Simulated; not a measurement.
**MgB2C2: a trial structure relaxed**

Aim: relax MgB2C2 from this start, structure listed in a database for this formula (Pnnm, No. 58), and see where it ends.

Method: DFT r2SCAN, scalar-relativistic, plane waves, PAW.

## Step 1: Starting point

It takes space group Pnnm (No. 58, orthorhombic). Conventional cell: a = 4.615 Å, b = 7.179 Å, c = 2.765 Å, α = 90.00°, β = 90.00°, γ = 90.00°. Mg (site symmetry 2/m) is surrounded by 6 C at 2.32 to 2.40 Å and 6 B at 2.42 to 2.44 Å. B (site symmetry m) has 3 C at 1.57 to 1.59 Å and 3 Mg at 2.42 to 2.44 Å in its first shell of neighbours. 

Coordinates:

```
CELL_PARAMETERS angstrom
4.61477 0.00000 0.00000
0.00000 7.17887 0.00000
0.00000 0.00000 2.76530
ATOMIC_POSITIONS crystal
Mg 0.50000 0.50000 0.50000
Mg 0.00000 0.00000 0.00000
B 0.88345 0.72963 0.50000
B 0.11655 0.27037 0.50000
B 0.61655 0.22963 0.00000
B 0.38345 0.77037 0.00000
C 0.78548 0.22034 0.50000
C 0.21452 0.77966 0.50000
C 0.71452 0.72034 0.00000
C 0.28548 0.27966 0.00000
```

## Step 2: Probe: one point at the start

The input, input.yaml:

```yaml
crystal:
  lattice:
    - [4.6147737, 0.0, 0.0]
    - [0.0, 7.17887141, 0.0]
    - [0.0, 0.0, 2.76529629]
  atoms:
    - { symbol: Mg, position: [0.5, 0.5, 0.5] }
    - { symbol: Mg, position: [0.0, 0.0, 0.0] }
    - { symbol: B, position: [0.88345094, 0.72962569, 0.5] }
    - { symbol: B, position: [0.11654906, 0.27037431, 0.5] }
    - { symbol: B, position: [0.61654906, 0.22962569, 0.0] }
    - { symbol: B, position: [0.38345094, 0.77037431, 0.0] }
    - { symbol: C, position: [0.785476, 0.22034042, 0.5] }
    - { symbol: C, position: [0.214524, 0.77965958, 0.5] }
    - { symbol: C, position: [0.714524, 0.72034042, 0.0] }
    - { symbol: C, position: [0.285476, 0.27965958, 0.0] }
basis:
  ecutwfc: 500
kpoints:
  mp_grid: { grid: [4, 4, 6] }
hamiltonian:
  xc: r2scan
scf:
  occupations: { method: gaussian, width: 0.1 }
  lower_state_search: "off"
output:
  forces: true
  stress: true
  eigenvalues: true
```

Started as:

```console
> dft run input.yaml --threads 1 --pin off --max-ram 2560MiB --backend cpu --events-out ev --progress --plain --runs-dir out
```

Standard output (excerpt; [...] marks lines left out):

```text
Warning: RAYON_NUM_THREADS=1 ignored (pool sized by the plan → 1); use --threads N
[...]
Pseudopotentials: kind: paw
Pseudopotential: Mg, paw, valence charge 10, recommended cutoff 500 eV (meta_gga), Mg.paw
Pseudopotential: B, paw, valence charge 3, recommended cutoff 500 eV (meta_gga), B.paw
Pseudopotential: C, paw, valence charge 4, recommended cutoff 500 eV (meta_gga), C.paw
Functional definition: r2SCAN
[...]
Crystal: 10 atoms, lattice volume = 91.611 Å³
Basis set: ecut = 500 eV, 2317 PW (Γ), exchange–correlation on 144×216×96 points (64 copies of the dense FFT grid, shifted against one another)
Bands: 34, of which v1, the nominal top of the filled ones, is band 24 counted from 1 (23 counted from 0)
Symmetry: 8 space group operations
Space group: Pnnm (ITA 58), of the structure as read, at distance tolerance 4.5e-5 Å
k-points: 36 of 96
[...]
SCF iter   1: F=-5487.878093 eV  HF=-5487.686733 eV  |F-HF|=1.91e-1  |Δ(HF+E_count)|=         —  Δρ=1.16e-2  dr2=9.81e-2  dr2_τ=1.28e0  ethr=1.77e-3  ⟨swp⟩=6.6  Hψ=6248  notcnv=0  defer=39
[...]
SCF iter   6: F=-5487.918925 eV  HF=-5487.918925 eV  |F-HF|=3.55e-8  |Δ(HF+E_count)|=   2.13e-6  Δρ=1.36e-5  dr2=8.39e-8  dr2_τ=7.56e-9  ethr=2.08e-10  ⟨swp⟩=10.7  Hψ=6079  notcnv=0
[...]
SCF converged after 6 iterations
Free energy (F): -5487.918925 eV
[...]
E sigma→0 (E₀):  -5487.918925 eV
Fermi energy:    8.966082 eV
[...]
--- Forces (eV/Å), atoms counted from 1 ---
  atom   1  Mg     0.00000000     0.00000000     0.00000000
  atom   2  Mg     0.00000000    -0.00000000     0.00000000
  atom   3  B     -0.01502992    -0.00225083     0.00000000
  atom   4  B      0.01502992     0.00225083     0.00000000
  atom   5  B      0.01502992    -0.00225083     0.00000000
  atom   6  B     -0.01502992     0.00225083     0.00000000
  atom   7  C     -0.00970917     0.01181831     0.00000000
  atom   8  C      0.00970917    -0.01181831     0.00000000
[...]
--- Stress (GPa, compression-positive) ---
        0.194486      -0.000000       0.000000
       -0.000000       0.603680       0.000000
        0.000000       0.000000       0.157467
  P = ⅓ Tr σ = 0.3185 GPa (3.185 kbar)
--- Band table (eV; the first three rows and the last of 36) ---
[...]
```

It took 15 s on 1 thread of Arm Neoverse V2, shared host; peak memory 0.59 GiB.

Read-out: pressure 0.3 GPa, largest force 0.02 eV/Å, gap on this mesh 1.69 eV. By this gap the next run takes a mesh of 6×4×10 and a smearing of 0.02 eV.

## Step 3: Relaxing cell and atoms

input.yaml, as its differences from that of step 2:

```diff
@@ -19,3 +19,3 @@
 kpoints:
-  mp_grid: { grid: [4, 4, 6] }
+  mp_grid: { grid: [6, 4, 10] }
 hamiltonian:
@@ -23,4 +23,3 @@
 scf:
-  occupations: { method: gaussian, width: 0.1 }
-  lower_state_search: "off"
+  occupations: { method: gaussian, width: 0.02 }
 output:
@@ -29 +28,6 @@
   eigenvalues: true
+relax:
+  adjacent_minimum: "off"
+  f_tol: 0.01
+  max_steps: 80
+  cell: { stress_tol: 0.05 }
```

Started as:

```console
> dft run input.yaml --threads 1 --pin off --max-ram 2560MiB --backend cpu --events-out ev --progress --plain --runs-dir out
```

Standard output:

```text
Warning: RAYON_NUM_THREADS=1 ignored (pool sized by the plan → 1); use --threads N
Engine: dft, aarch64-unknown-linux-gnu
Pseudopotentials: kind: paw
Pseudopotential: Mg, paw, valence charge 10, recommended cutoff 500 eV (meta_gga), Mg.paw
Pseudopotential: B, paw, valence charge 3, recommended cutoff 500 eV (meta_gga), B.paw
Pseudopotential: C, paw, valence charge 4, recommended cutoff 500 eV (meta_gga), C.paw
Functional definition: r2SCAN
  parameter k0 = 0.174
  parameter k1 = 0.065
  parameter a1 = 4.9479
  exchange = r2scan_x(k0 = k0, k1 = k1, a1 = a1)
  correlation = r2scan_c
Crystal: 10 atoms, lattice volume = 91.611 Å³
Basis set: ecut = 500 eV, 2317 PW (Γ), exchange–correlation on 144×216×96 points (64 copies of the dense FFT grid, shifted against one another)
Bands: 34, of which v1, the nominal top of the filled ones, is band 24 counted from 1 (23 counted from 0)
Symmetry: 8 space group operations
Space group: Pnnm (ITA 58), of the structure as read, at distance tolerance 4.5e-5 Å
k-points: 72 of 240
Non-local potential: Mg, projectors of the file, l = 0: 3, l = 1: 2, l = 2: 1
Non-local potential: B, projectors of the file, l = 0: 2, l = 1: 2, l = 2: 1
Non-local potential: C, projectors of the file, l = 0: 2, l = 1: 2, l = 2: 1
PAW form: soft (Blöchl's): semilocal exchange-correlation on the pseudo side does not see the compensation charge
PAW frozen core: Mg, regenerated for the run's functional (the file was generated under x = pbe(κ = 0.804, μ = 0.2195149727645171), c = pbe(β = 0.06672455060314922))
PAW frozen core: B, regenerated for the run's functional (the file was generated under x = pbe(κ = 0.804, μ = 0.2195149727645171), c = pbe(β = 0.06672455060314922))
PAW frozen core: C, regenerated for the run's functional (the file was generated under x = pbe(κ = 0.804, μ = 0.2195149727645171), c = pbe(β = 0.06672455060314922))
PAW one-centre angular grid: Mg, 302 points (default); XC on 224 Gauss nodes
PAW one-centre angular grid: B, 302 points (default); XC on 160 Gauss nodes
PAW one-centre angular grid: C, 302 points (default); XC on 239 of its mesh's 2573 points in the sphere
Initial density: superposition of atomic densities (neutral atoms: chi_scale 0, normalization atom), corrected by the library's trained network
Initial wavefunctions: pseudopotential atomic-orbital guess
Functional: x = r2scan, c = r2scan; τ floored in thin density (d = 2e-4 eV/Å³)
SCF iter   1: F=—  HF=-5487.688567 eV  |F-HF|=—  |Δ(HF+E_count)|=         —  Δρ=1.16e-2  dr2=9.85e-2  dr2_τ=1.28e0  ethr=1.77e-3  ⟨swp⟩=7.0  Hψ=12532  notcnv=0  defer=12
preconditioner: auto → Resta (q_TF=auto, 2.450 Å⁻¹)  ε∞=3.8  [insulator: Δε(μ)=1.643 eV  Ē_g=13.221 eV  σ=0.020 eV  W_gap=1.00  n_scr=20 (ndim 8)  ℏωp=21.9 eV  f_vac=0.005  D(μ)=0.00/eV (n_scr^D=0)  ε∞_Penn≈3.8]
SCF iter   2: F=—  HF=-5487.918521 eV  |F-HF|=—  |Δ(HF+E_count)|=   2.30e-1  Δρ=6.42e-3  dr2=2.32e-2  dr2_τ=9.76e-4  ethr=2.05e-4  ⟨swp⟩=2.0  Hψ=4524  notcnv=0  defer=372
SCF iter   3: F=—  HF=-5487.920148 eV  |F-HF|=—  |Δ(HF+E_count)|=   1.63e-3  Δρ=1.33e-3  dr2=8.75e-4  dr2_τ=9.30e-5  ethr=4.83e-5  ⟨swp⟩=2.8  Hψ=4000  notcnv=0  defer=372
SCF iter   4: F=—  HF=-5487.920507 eV  |F-HF|=—  |Δ(HF+E_count)|=   3.59e-4  Δρ=2.53e-4  dr2=4.49e-5  dr2_τ=1.92e-6  ethr=1.82e-6  ⟨swp⟩=2.5  Hψ=3133  notcnv=0  defer=372
SCF iter   5: F=—  HF=-5487.920542 eV  |F-HF|=—  |Δ(HF+E_count)|=   3.48e-5  Δρ=5.21e-5  dr2=1.47e-6  dr2_τ=5.80e-8  ethr=9.35e-8  ⟨swp⟩=2.0  Hψ=3224  notcnv=0  defer=372
SCF iter   6: F=-5487.920544 eV  HF=-5487.920544 eV  |F-HF|=3.02e-8  |Δ(HF+E_count)|=   2.06e-6  Δρ=1.27e-5  dr2=7.17e-8  dr2_τ=4.69e-9  ethr=2.08e-10  ⟨swp⟩=11.2  Hψ=13651  notcnv=0
SCF 1 converged in 6 iterations: F = -5487.920544 eV  dr2 = 7.17e-8
relax step   1: F+E_penalty+E_count = -5487.92054372 eV  Δ(F+E_penalty+E_count) = +0.000e0 eV  max|allowed force component| = 9.276e-3 eV/Å  Δτ_max = 0.0000 Å  P = +0.319 GPa  Ω = 91.611 Å³  (6 SCF iters, dr2 threshold 1.00e-7 eV, accepted)
Crystal: 10 atoms, lattice volume = 91.804 Å³
Basis set: ecut = 500 eV, 2321 PW (Γ), exchange–correlation on 144×216×96 points (64 copies of the dense FFT grid, shifted against one another)
Initial density: handed on by an earlier stage of this run
Initial wavefunctions: those handed on with the density
iter 1 solved again at ethr=3.88e-7 eV; its pass at ethr=3.10e-3 eV (dr2=1.86e-4 eV) is discarded
SCF iter   1: F=—  HF=-5487.920814 eV  |F-HF|=—  |Δ(HF+E_count)|=         —  Δρ=5.49e-4  dr2=1.76e-4  dr2_τ=2.49e-4  ethr=3.88e-7  ⟨swp⟩=2.5  Hψ=10373  notcnv=0
preconditioner: auto → Resta (q_TF=auto, 2.449 Å⁻¹)  ε∞=3.8  [insulator: Δε(μ)=1.621 eV  Ē_g=13.177 eV  σ=0.020 eV  W_gap=1.00  n_scr=20 (ndim 8)  ℏωp=21.9 eV  f_vac=0.004  D(μ)=0.00/eV (n_scr^D=0)  ε∞_Penn≈3.8]
SCF iter   2: F=—  HF=-5487.921007 eV  |F-HF|=—  |Δ(HF+E_count)|=   1.92e-4  Δρ=3.16e-4  dr2=5.67e-5  dr2_τ=1.31e-6  ethr=3.66e-7  ⟨swp⟩=2.4  Hψ=3317  notcnv=0
SCF iter   3: F=—  HF=-5487.921016 eV  |F-HF|=—  |Δ(HF+E_count)|=   9.10e-6  Δρ=3.53e-5  dr2=1.06e-6  dr2_τ=7.29e-8  ethr=1.18e-7  ⟨swp⟩=2.0  Hψ=3266  notcnv=0
SCF iter   4: F=-5487.921016 eV  HF=-5487.921016 eV  |F-HF|=1.50e-8  |Δ(HF+E_count)|=   4.82e-7  Δρ=9.46e-6  dr2=1.24e-7  dr2_τ=5.23e-9  ethr=1.81e-9  ⟨swp⟩=6.3  Hψ=10771  notcnv=0
SCF 2 converged in 4 iterations: F = -5487.921016 eV  dr2 = 1.24e-7
relax step   2: F+E_penalty+E_count = -5487.92101648 eV  Δ(F+E_penalty+E_count) = -4.728e-4 eV  max|allowed force component| = 9.816e-3 eV/Å  Δτ_max = 0.0030 Å  P = +0.155 GPa  Ω = 91.804 Å³  energy of the carried Pulay correction = -3.587e-5 eV  (4 SCF iters, dr2 threshold 8.68e-7 eV, accepted)
Crystal: 10 atoms, lattice volume = 91.973 Å³
iter 1 solved again at ethr=6.03e-7 eV; its pass at ethr=3.10e-3 eV (dr2=2.89e-4 eV) is discarded
SCF iter   1: F=—  HF=-5487.920964 eV  |F-HF|=—  |Δ(HF+E_count)|=         —  Δρ=7.38e-4  dr2=2.78e-4  dr2_τ=5.25e-4  ethr=6.03e-7  ⟨swp⟩=2.9  Hψ=9816  notcnv=0
preconditioner: auto → Resta (q_TF=auto, 2.448 Å⁻¹)  ε∞=3.8  [insulator: Δε(μ)=1.621 eV  Ē_g=13.164 eV  σ=0.020 eV  W_gap=1.00  n_scr=20 (ndim 8)  ℏωp=21.9 eV  f_vac=0.004  D(μ)=0.00/eV (n_scr^D=0)  ε∞_Penn≈3.8]
SCF iter   2: F=—  HF=-5487.921130 eV  |F-HF|=—  |Δ(HF+E_count)|=   1.66e-4  Δρ=4.31e-4  dr2=9.05e-5  dr2_τ=1.95e-6  ethr=5.79e-7  ⟨swp⟩=2.4  Hψ=3541  notcnv=0
SCF iter   3: F=—  HF=-5487.921139 eV  |F-HF|=—  |Δ(HF+E_count)|=   9.54e-6  Δρ=3.45e-5  dr2=7.18e-7  dr2_τ=1.21e-7  ethr=1.89e-7  ⟨swp⟩=2.3  Hψ=3364  notcnv=0
SCF iter   4: F=-5487.921140 eV  HF=-5487.921140 eV  |F-HF|=5.42e-8  |Δ(HF+E_count)|=   7.20e-7  Δρ=1.02e-5  dr2=8.20e-8  dr2_τ=2.61e-9  ethr=3.23e-10  ⟨swp⟩=7.1  Hψ=11141  notcnv=0
SCF 3 converged in 4 iterations: F = -5487.921140 eV  dr2 = 8.20e-8
relax step   3: F+E_penalty+E_count = -5487.92114026 eV  Δ(F+E_penalty+E_count) = -1.238e-4 eV  max|allowed force component| = 1.088e-2 eV/Å  Δτ_max = 0.0036 Å  P = -0.007 GPa  Ω = 91.973 Å³  energy of the carried Pulay correction = -6.703e-5 eV  (4 SCF iters, dr2 threshold 1.55e-7 eV, accepted)
Crystal: 10 atoms, lattice volume = 91.993 Å³
Basis set: ecut = 500 eV, 2329 PW (Γ), exchange–correlation on 144×216×96 points (64 copies of the dense FFT grid, shifted against one another)
iter 1 solved again at ethr=1.02e-7 eV; its pass at ethr=3.10e-3 eV (dr2=4.89e-5 eV) is discarded
SCF iter   1: F=—  HF=-5487.921140 eV  |F-HF|=—  |Δ(HF+E_count)|=         —  Δρ=3.10e-4  dr2=4.69e-5  dr2_τ=7.72e-5  ethr=1.02e-7  ⟨swp⟩=2.2  Hψ=9382  notcnv=0
preconditioner: auto → Resta (q_TF=auto, 2.448 Å⁻¹)  ε∞=3.8  [insulator: Δε(μ)=1.631 eV  Ē_g=13.166 eV  σ=0.020 eV  W_gap=1.00  n_scr=20 (ndim 8)  ℏωp=21.9 eV  f_vac=0.004  D(μ)=0.00/eV (n_scr^D=0)  ε∞_Penn≈3.8]
SCF iter   2: F=—  HF=-5487.921161 eV  |F-HF|=—  |Δ(HF+E_count)|=   2.12e-5  Δρ=1.79e-4  dr2=1.45e-5  dr2_τ=2.56e-7  ethr=9.77e-8  ⟨swp⟩=2.3  Hψ=3482  notcnv=0
SCF iter   3: F=—  HF=-5487.921163 eV  |F-HF|=—  |Δ(HF+E_count)|=   2.27e-6  Δρ=1.37e-5  dr2=1.04e-7  dr2_τ=1.18e-8  ethr=3.03e-8  ⟨swp⟩=2.3  Hψ=3294  notcnv=0
SCF iter   4: F=—  HF=-5487.921162 eV  |F-HF|=—  |Δ(HF+E_count)|=   1.25e-6  Δρ=4.13e-6  dr2=1.09e-8  dr2_τ=4.94e-10  ethr=2.16e-11  ⟨swp⟩=6.2  Hψ=10092  notcnv=0
SCF iter   5: F=-5487.921162 eV  HF=-5487.921162 eV  |F-HF|=2.82e-11  |Δ(HF+E_count)|=   1.10e-8  Δρ=6.97e-7  dr2=5.81e-10  dr2_τ=5.24e-11  ethr=2.16e-11  ⟨swp⟩=4.3  Hψ=7762  notcnv=0
the search or the solves at the SCF's close seem to have found levels that the self-consistency loop had missed (the run counts 1). By its estimate they hold under 1e-12 electrons; where the run keeps them, the occupations were computed again with them
SCF 4 converged in 5 iterations: F = -5487.921162 eV  dr2 = 5.81e-10
relax step   4: F+E_penalty+E_count = -5487.92116176 eV  Δ(F+E_penalty+E_count) = -2.150e-5 eV  max|allowed force component| = 4.316e-3 eV/Å  Δτ_max = 0.0018 Å  P = -0.028 GPa  Ω = 91.993 Å³  energy of the carried Pulay correction = -7.048e-5 eV  (5 SCF iters, dr2 threshold 1.04e-8 eV, accepted)
Initial wavefunctions: pseudopotential atomic-orbital guess (no wavefunctions were taken with the density)
iter 1 solved again at ethr=4.99e-8 eV; its pass at ethr=3.10e-3 eV (dr2=2.40e-5 eV) is discarded
SCF iter   1: F=—  HF=-5487.921232 eV  |F-HF|=—  |Δ(HF+E_count)|=         —  Δρ=5.25e-6  dr2=2.97e-9  dr2_τ=9.13e-9  ethr=4.99e-8  ⟨swp⟩=4.0  Hψ=19672  notcnv=0
eigensolver tolerance schedule: the retry pair's looser diagonalisation over-reported the residual by 8077.71 of it (diagonalisation noise at 0.15 of the residual, at the tolerance the schedule requests for it); recorded, not acted on — ethr = c·dr2/N_el stays at c = 1.0e-1
preconditioner: auto → Resta (q_TF=auto, 2.448 Å⁻¹)  ε∞=3.8  [insulator: Δε(μ)=1.631 eV  Ē_g=13.167 eV  σ=0.020 eV  W_gap=1.00  n_scr=20 (ndim 8)  ℏωp=21.9 eV  f_vac=0.004  D(μ)=0.00/eV (n_scr^D=0)  ε∞_Penn≈3.8]
SCF iter   2: F=—  HF=-5487.921230 eV  |F-HF|=—  |Δ(HF+E_count)|=   1.30e-6  Δρ=2.72e-6  dr2=6.31e-10  dr2_τ=8.52e-10  ethr=6.18e-12  ⟨swp⟩=3.1  Hψ=5390  notcnv=0
SCF iter   3: F=-5487.921230 eV  HF=-5487.921230 eV  |F-HF|=2.04e-10  |Δ(HF+E_count)|=   1.40e-8  Δρ=4.04e-7  dr2=4.13e-11  dr2_τ=1.27e-11  ethr=1.00e-12  ⟨swp⟩=3.7  Hψ=10518  notcnv=0
SCF 5 converged in 3 iterations: F = -5487.921230 eV  dr2 = 4.13e-11
relax step   5: F+E_penalty+E_count = -5487.92123037 eV  Δ(F+E_penalty+E_count) = -6.861e-5 eV  max|allowed force component| = 4.317e-3 eV/Å  Δτ_max = 0.0000 Å  P = -0.028 GPa  Ω = 91.993 Å³  stress off target by 3.35e-2 GPa  SCF on the basis re-selected at this cell (its energy is not comparable with the rows above)  (3 SCF iters)
basis re-selected at this cell: Δ(F+E_penalty+E_count) = -6.861e-5 eV, ΔP = -0.001 GPa vs the last step (what re-selecting the basis moved, of the pressure what is left beyond the Pulay correction that the steps carried, after the strain that the cell walked since its last selection, with what the two solves' SCF thresholds leave and, on support functions, any second-order correction that the steps lacked; it is no measure of the basis error at this ecutwfc). This SCF's stress stands 3.35e-2 GPa from its target on what of the cell is left free (relax.cell.stress_tol is 5.00e-2 GPa) and its largest allowed force component is 4.32e-3 eV/Å (relax.f_tol is 1.00e-2 eV/Å): within both
SCF converged after 3 iterations
Free energy (F): -5487.921230 eV
Harris-Foulkes:  -5487.921230 eV  (|F-HF|=2.04e-10)
Internal energy: -5487.921230 eV  (E = F + TS)
E sigma→0 (E₀):  -5487.921230 eV
Fermi energy:    8.897106 eV
--- Per-component energies (eV) ---
  E_band       = -654.808585
  E_kinetic    = 713.589831
  E_local      = -3785.548665  (includes V_loc(G=0)·N_el)
  E_nonlocal   = 342.789519
  E_hartree    = 1340.168145
  E_xc         = -373.391630
  E_vxc        = -511.141865  (∫ρ·V_xc dr)
  E_paw        = -1314.819608  (= ΣΔE_a)
  E_vpaw       = -122.188686  (= ΣTr[D̂ρ^β])
  E_aug_tail   = 0.000009  (compensation charges beyond the density's cutoff)
  E_vtau       = 27.354725  (kinetic-family band-sum trace: ∫τ·v_τ [+ j·A + Jᵃ·Aᵃ] dr)
  E_ewald      = -2410.483553
  E_core_change = -0.225279  (= ΣΔE_core)
  E_smearing   = -0.000000  (= −TS)
  E_closure    = -0.000000  (closes the sum)
  Σ components = -5487.921230   (vs F -5487.921230, Δ=0.00e0)
--- Forces (eV/Å), atoms counted from 1 ---
  atom   1  Mg     0.00000000     0.00000000     0.00000000
  atom   2  Mg     0.00000000    -0.00000000     0.00000000
  atom   3  B     -0.00278161    -0.00431748    -0.00000000
  atom   4  B      0.00278161     0.00431748     0.00000000
  atom   5  B      0.00278161    -0.00431748     0.00000000
  atom   6  B     -0.00278161     0.00431748    -0.00000000
  atom   7  C     -0.00118059     0.00108536    -0.00000000
  atom   8  C      0.00118059    -0.00108536     0.00000000
  atom   9  C      0.00118059     0.00108536     0.00000000
  atom  10  C     -0.00118059    -0.00108536    -0.00000000
  max |Σ_I F_I| component: 1.30e-18 eV/Å
--- Stress (GPa, compression-positive) ---
       -0.032167       0.000000       0.000000
        0.000000      -0.019139      -0.000000
        0.000000      -0.000000      -0.033516
  P = ⅓ Tr σ = -0.0283 GPa (-0.283 kbar)
--- Band table (eV; the first three rows and the last of 72) ---
  k-point 0: bands = ["-70.3057", "-70.3057", "-35.4266", "-35.4265", "-35.3968", "-35.3967", "-35.3892", "-35.3884", "-7.8619", "-7.2733", "-3.6907", "-3.6500", "-0.8311", "-0.4333", "0.7789", "3.6201", "4.5895", "4.6728", "5.0920", "6.3603", "7.0510", "7.7277", "7.8109", "8.0820", "10.1551", "10.9445", "12.2968", "14.2819", "14.2868", "16.4547", "16.6857", "17.0778", "17.1880", "17.3375"]
  k-point 1: bands = ["-70.3051", "-70.3050", "-35.4258", "-35.4257", "-35.4046", "-35.4045", "-35.3881", "-35.3873", "-7.7079", "-7.1291", "-3.5780", "-3.5351", "-0.6938", "-0.3055", "0.9526", "3.7548", "3.8863", "4.0385", "5.2275", "6.3833", "6.9091", "7.0775", "7.2438", "7.7579", "9.9931", "11.1050", "12.1927", "14.6157", "14.9692", "16.8444", "17.0143", "17.1292", "17.2736", "17.4666"]
  k-point 2: bands = ["-70.3033", "-70.3033", "-35.4249", "-35.4248", "-35.4237", "-35.4237", "-35.3853", "-35.3847", "-7.2502", "-6.6999", "-3.2717", "-3.2298", "-0.2861", "0.0712", "1.4245", "2.4213", "2.5410", "4.2826", "5.4083", "5.5925", "5.7301", "6.0984", "6.9758", "7.0591", "9.7302", "11.5746", "11.8316", "14.9108", "15.7408", "16.1226", "16.8410", "17.3331", "17.4557", "18.0235"]
  k-point 71: bands = ["-70.2988", "-70.2988", "-35.4779", "-35.4779", "-35.4184", "-35.4184", "-35.3779", "-35.3779", "-3.7978", "-3.7978", "-3.7048", "-3.7048", "-0.9010", "-0.9010", "-0.8234", "-0.8234", "4.6906", "4.6906", "4.7834", "4.7834", "6.0140", "6.0140", "6.3962", "6.3962", "9.9219", "9.9219", "10.7226", "10.7226", "15.9561", "15.9561", "16.0003", "16.0003", "17.6389", "17.6389"]
--- Relaxed structure (4 steps of the walk, 4 accepted, 1 SCFs on fresh bases) ---
  F+E_penalty+E_count = -5487.92123037 eV   max|allowed force component| = 4.317e-3 eV/Å   (the final SCF, on the basis selected at the relaxed cell)
  cell:  # Å, volume = 91.9931 Å³
    - [4.616698024897151, 5.446411233911678e-33, -7.886206311546322e-34]
    - [8.472590084803372e-33, 7.204520929117245, -9.967753040945144e-34]
    - [-4.725626536246757e-34, -3.83957156070049e-34, 2.765785255726427]
  atoms:
    - { symbol: Mg, position: [0.5, 0.49999999999999994, 0.49999999999999994] }
    - { symbol: Mg, position: [2.819298824951283e-20, -1.5928978793059635e-35, 1.1591269220898192e-69] }
    - { symbol: B, position: [0.8818321152740369, 0.7300129532797575, 0.49999999999999994] }
    - { symbol: B, position: [0.11816788472596303, 0.2699870467202424, 0.49999999999999994] }
    - { symbol: B, position: [0.6181678847259631, 0.23001295327975757, 8.552847072295026e-50] }
    - { symbol: B, position: [0.381832115274037, 0.7699870467202423, 8.552847072295026e-50] }
    - { symbol: C, position: [0.7869711677345789, 0.22051056192788615, 0.49999999999999994] }
    - { symbol: C, position: [0.21302883226542121, 0.7794894380721138, 0.49999999999999994] }
    - { symbol: C, position: [0.7130288322654212, 0.720510561927886, 1.7105694144590052e-49] }
    - { symbol: C, position: [0.28697116773457876, 0.27948943807211385, 2.1382117680737565e-50] }
```

Wall time 2 min (1 thread of Arm Neoverse V2, shared host); peak memory 0.68 GiB.

Relaxation path:

```csv
step,energy from step 1 (eV/cell),largest force component (eV/Å),pressure (GPa),volume (Å³)
1,0.0000,0.0093,0.32,91.61
2,-0.0005,0.0098,0.16,91.80
3,-0.0006,0.0109,-0.01,91.97
4,-0.0006,0.0043,-0.03,91.99
5,-0.0007,0.0043,-0.03,91.99
```

Step 1 is the start. Step 5 repeats the geometry before it on a plane-wave basis chosen anew for that cell, so its energy need not be comparable with the rows above.

|  | before | after | change |
| --- | --- | --- | --- |
| a (Å) | 4.615 | 4.617 | 0.0 % |
| b (Å) | 7.179 | 7.205 | +0.4 % |
| c (Å) | 2.765 | 2.766 | 0.0 % |
| volume (Å³/atom) | 9.16 | 9.20 | +0.4 % |
| shortest distance (Å) | 1.569 | 1.570 | 0.0 % |
| space group (0.01 Å) | Pnnm | Pnnm | same |

The run keeps the 8 symmetry operations of the start, so it could not have lowered the symmetry.

## Step 4: Results

Formation energies count from the elements, computed with the same settings in runs not shown here.

| quantity | value |
| --- | --- |
| cell | a = 4.617 Å, b = 7.205 Å, c = 2.766 Å, α = 90.00°, β = 90.00°, γ = 90.00° |
| space group | Pnnm (No. 58) |
| volume | 9.20 Å³/atom |
| gap on the mesh | 1.63 eV |
| formation energy from the elements | -0.222 eV/atom |

What this shows: The space group stayed Pnnm, and from the first guess the volume went from 9.16 to 9.20 Å³/atom. With -0.22 eV/atom it lies under the elements, which doesn't yet make it stable against other compounds of them.

The gaps are Kohn-Sham values of a semilocal functional, not quasiparticle or optical gaps. Such gaps usually fall short of the measured ones.
